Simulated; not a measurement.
# Ca2AsI: the cost of one run

Method: DFT, PBE, plane-wave PAW, default files, scalar-relativistic, as far as a step names no other.

1 further run of the same task is left out (it didn't finish).

## 1. The starting structure

Symmetry: R-3m, No. 166, trigonal system. The conventional cell has a = 4.397 Å, b = 4.397 Å, c = 22.290 Å, α = 90.00°, β = 90.00°, γ = 120.00°. Ca (site symmetry 3m) has 3 As at 2.92 Å and 3 I at 3.41 Å as nearest neighbours. Around As (site symmetry -3m) lie 6 Ca at 2.92 Å. I (site symmetry -3m) is surrounded by 6 Ca at 3.41 Å.

Structure file:

```xyz
4
Lattice="2.1985 1.2693 7.4300 -2.1985 1.2693 7.4300 0.0000 -2.5386 7.4300" Properties=species:S:1:pos:R:3 pbc="T T T"
Ca    0.0000    0.0000    5.1557
Ca    0.0000    0.0000   17.1343
As    0.0000    0.0000   11.1450
I     0.0000    0.0000    0.0000
```

The earlier run gave: gap on the mesh 1.60 eV, largest force 0.007 eV/Å, pressure 0.3 GPa.

Like atoms gathered into sites:

| site | atoms | first shell | V_zz (10²¹ V/m²) | η | C_Q (MHz) |
| --- | --- | --- | --- | --- | --- |
| Ca | 1, 2 | 3 As at 2.92 Å, 3 I at 3.41 Å | 1.63 | 0.00 | -1.61 (⁴³Ca) |
| As | 3 | 6 Ca at 2.92 Å | 2.28 | 0.00 | 17.1 (⁷⁵As) |
| I | 4 | 6 Ca at 3.41 Å | 3.09 | 0.00 | -51.4 (¹²⁷I) |

V_zz is the principal component of the electric field gradient with the largest magnitude, η = (V_xx − V_yy)/V_zz and C_Q = eQV_zz/h. Q values from Pyykkö, Mol. Phys. 116, 1328 (2018).

## 2. Settings changed: scf.initial_density.chi_scale = 0.1

File input.yaml:

```yaml
crystal:
  lattice:
    - [2.1984991988, 1.2693041043, 7.43]
    - [-2.1984991988, 1.2693041043, 7.43]
    - [0.0, -2.5386082085, 7.43]
  atoms:
    - { symbol: Ca, position: [0.2313, 0.2313, 0.2313] }
    - { symbol: Ca, position: [0.7687, 0.7687, 0.7687] }
    - { symbol: As, position: [0.5, 0.5, 0.5] }
    - { symbol: I, position: [0.0, 0.0, 0.0] }
kpoints:
  mp_grid: { grid: [7, 7, 7] }
scf:
  occupations: { method: fermi_dirac, width: 0.02 }
  initial_density: { chi_scale: 0.1 }
hamiltonian:
  xc: pbe
  pseudopotentials: { kind: paw }
output:
  forces: true
  stress: true
  populations: true
  efg:
    quadrupole_moments_barn: { Ca: -0.0408, As: 0.311, I: -0.68822 }
    contact_densities: true
```

Run with:

```console
dft run input.yaml --threads 1 --pin off --max-ram 3072MiB --backend cpu --events-out ev --progress --plain --runs-dir out
```

**Question.** How long does this run take on 1 thread of Intel Xeon at 2.70GHz, shared host, and how much memory does it need?

About 32 s, with a peak of 0.54 GiB.
